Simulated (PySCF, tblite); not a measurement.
**adamantane (C10H16): geometry, infrared bands, NMR shifts and electronic excitations**

What infrared bands, NMR shifts and electronic excitations should adamantane (C10H16) (`C1C2CC3CC1CC(C2)C3`) show?

The runs use tblite 0.8.0 and PySCF 2.14.0, with density-fitted response routines of our own; the level of theory stands in each step. All values are computed, except where a source is named. Atoms count from 0, in the outputs and in this text.

### 1 The starting structure

26 atoms, charge 0, multiplicity 1; geometry from: GFN2-xTB.

Bonds of the start (Å): C0–C1 1.53, C1–C2 1.53, C2–C3 1.53, C3–C4 1.53, C4–C5 1.53, C5–C6 1.53, C6–C7 1.53, C7–C8 1.53, C7–C9 1.53, C5–C0 1.53, C8–C1 1.53, C9–C3 1.53, C0–H10 1.09, C0–H11 1.09, C1–H12 1.10, C2–H13 1.09, C2–H14 1.09, C3–H15 1.10, C4–H16 1.09, C4–H17 1.09, C5–H18 1.10, C6–H19 1.09, C6–H20 1.09, C7–H21 1.10, C8–H22 1.09, C8–H23 1.09, C9–H24 1.09, C9–H25 1.09.

### 2 Infrared spectrum with GFN2-xTB

What the job is given:

```
{"job": {"kind": "ir", "xc": "GFN2-xTB", "basis": "xTB"}, "charge": 0, "multiplicity": 1}
C     -1.477010    -0.960996     0.096482
C     -1.416364     0.534717    -0.209967
C     -0.764904     1.269023     0.960959
C      0.651226     0.734781     1.170988
C      0.592203    -0.760951     1.478015
C     -0.060685    -1.494436     0.307191
C      0.762935    -1.267451    -0.959684
C      0.822551     0.228490    -1.265763
C     -0.593403     0.762692    -1.477050
C      1.475139     0.962913    -0.095456
H     -2.076183    -1.132505     0.993977
H     -1.954673    -1.491082    -0.731126
H     -2.432234     0.917728    -0.360883
H     -1.356546     1.121010     1.867675
H     -0.730651     2.341548     0.754491
H      1.119307     1.261687     2.010736
H      1.601277    -1.147012     1.642684
H      0.015514    -0.930283     2.390531
H     -0.103710    -2.567526     0.527384
H      0.309637    -1.801072    -1.798674
H      1.773636    -1.658995    -0.821272
H      1.413800     0.391744    -2.174465
H     -0.557293     1.829656    -1.710257
H     -1.061481     0.251087    -2.321669
H      1.533176     2.031965    -0.313784
H      2.493689     0.595883     0.052212
```

**Question.** This job is followed by: PBE0-D3(BJ)/def2-SVP geometry optimisation, gas phase; GIAO PBE0/pcSseg-1 NMR shielding, non-relativistic, gas phase; TDDFT wB97X-D/def2-SVPD, vertical, gas phase, core orbitals frozen in the response; GIAO KT3/pcSseg-1 NMR shielding, non-relativistic, gas phase. What will the session give for the following? strongest single infrared mode (GFN2-xTB); zero-point energy (GFN2-xTB); point group; rotational constants (main isotopes); 13C shifts against TMS (PBE0/pcSseg-1, means over atoms taken as alike); 1H shifts against TMS (PBE0/pcSseg-1, means over atoms taken as alike); lowest singlet (wB97X-D/def2-SVPD); brightest single state of those computed; lowest triplet; vertical ionisation energy (ΔSCF); range of the shift of C1.

**Answer**, as computed:

| quantity | value |
| --- | --- |
| strongest single infrared mode (GFN2-xTB) | 2975 cm⁻¹, 211 km/mol |
| zero-point energy (GFN2-xTB) | 150.9 kcal/mol |
| point group | Td |
| rotational constants (main isotopes) | 1.70, 1.70, 1.70 GHz |
| 13C shifts against TMS (PBE0/pcSseg-1, means over atoms taken as alike) | 40.3, 30.4 ppm |
| 1H shifts against TMS (PBE0/pcSseg-1, means over atoms taken as alike) | 1.68, 1.56 ppm |
| lowest singlet (wB97X-D/def2-SVPD) | 7.98 eV (155 nm), f = 0.007 |
| brightest single state of those computed | state 10, 8.92 eV, f = 0.133 |
| lowest triplet | 7.85 eV |
| vertical ionisation energy (ΔSCF) | 9.74 eV |
| range of the shift of C1 | 30.4 to 34.0 ppm |

What this shows: No mode is imaginary among the 72: a minimum at this level. Unscaled tight-binding wavenumbers are off by several per cent, some by more. Its intensities can rank the bands wrongly. The optimisation took 3 steps and gained 0.035 eV; among the close pairs (by a distance rule), C4–H17 changed most, from 1.093 to 1.104 Å. The first singlet state (HOMO→LUMO 0.86) lies at 7.98 eV and is weak; of the 10 states computed, the strongest absorption comes from state 10 at 8.92 eV (the last computed, so partners may be missing). The lowest triplet lies 0.13 eV below the lowest singlet (triplets in Tamm-Dancoff, singlets in full TDDFT). The orbital energy would give 9.67 eV for ionisation, ΔSCF gives 9.74 eV. The polarisability is 3 % below the measured 15.93 Å³. In ppm, C1 (with its like atoms) moves most: its shift spreads over 3.6 ppm, from 30.4 (PBE0/pcSseg-1) to 34.0 (KT3/pcSseg-1).

**Sources of the measured values.**

NIST CCCBDB Release 22 (SRD 101), experimental polarizabilities reports, for the gas: polarisability 15.93 Å³.

Wall time of the runs with 26 atoms in the input, where recorded: PBE0/pcSseg-1 NMR shielding, 57 s; KT3/pcSseg-1 NMR shielding, 74 s; PBE0-D3(BJ)/def2-SVP geometry optimisation, 1.7 min; TDDFT wB97X-D/def2-SVPD, 5.7 min. They ran on one thread (processor not recorded). Each time covers all that its run computed.
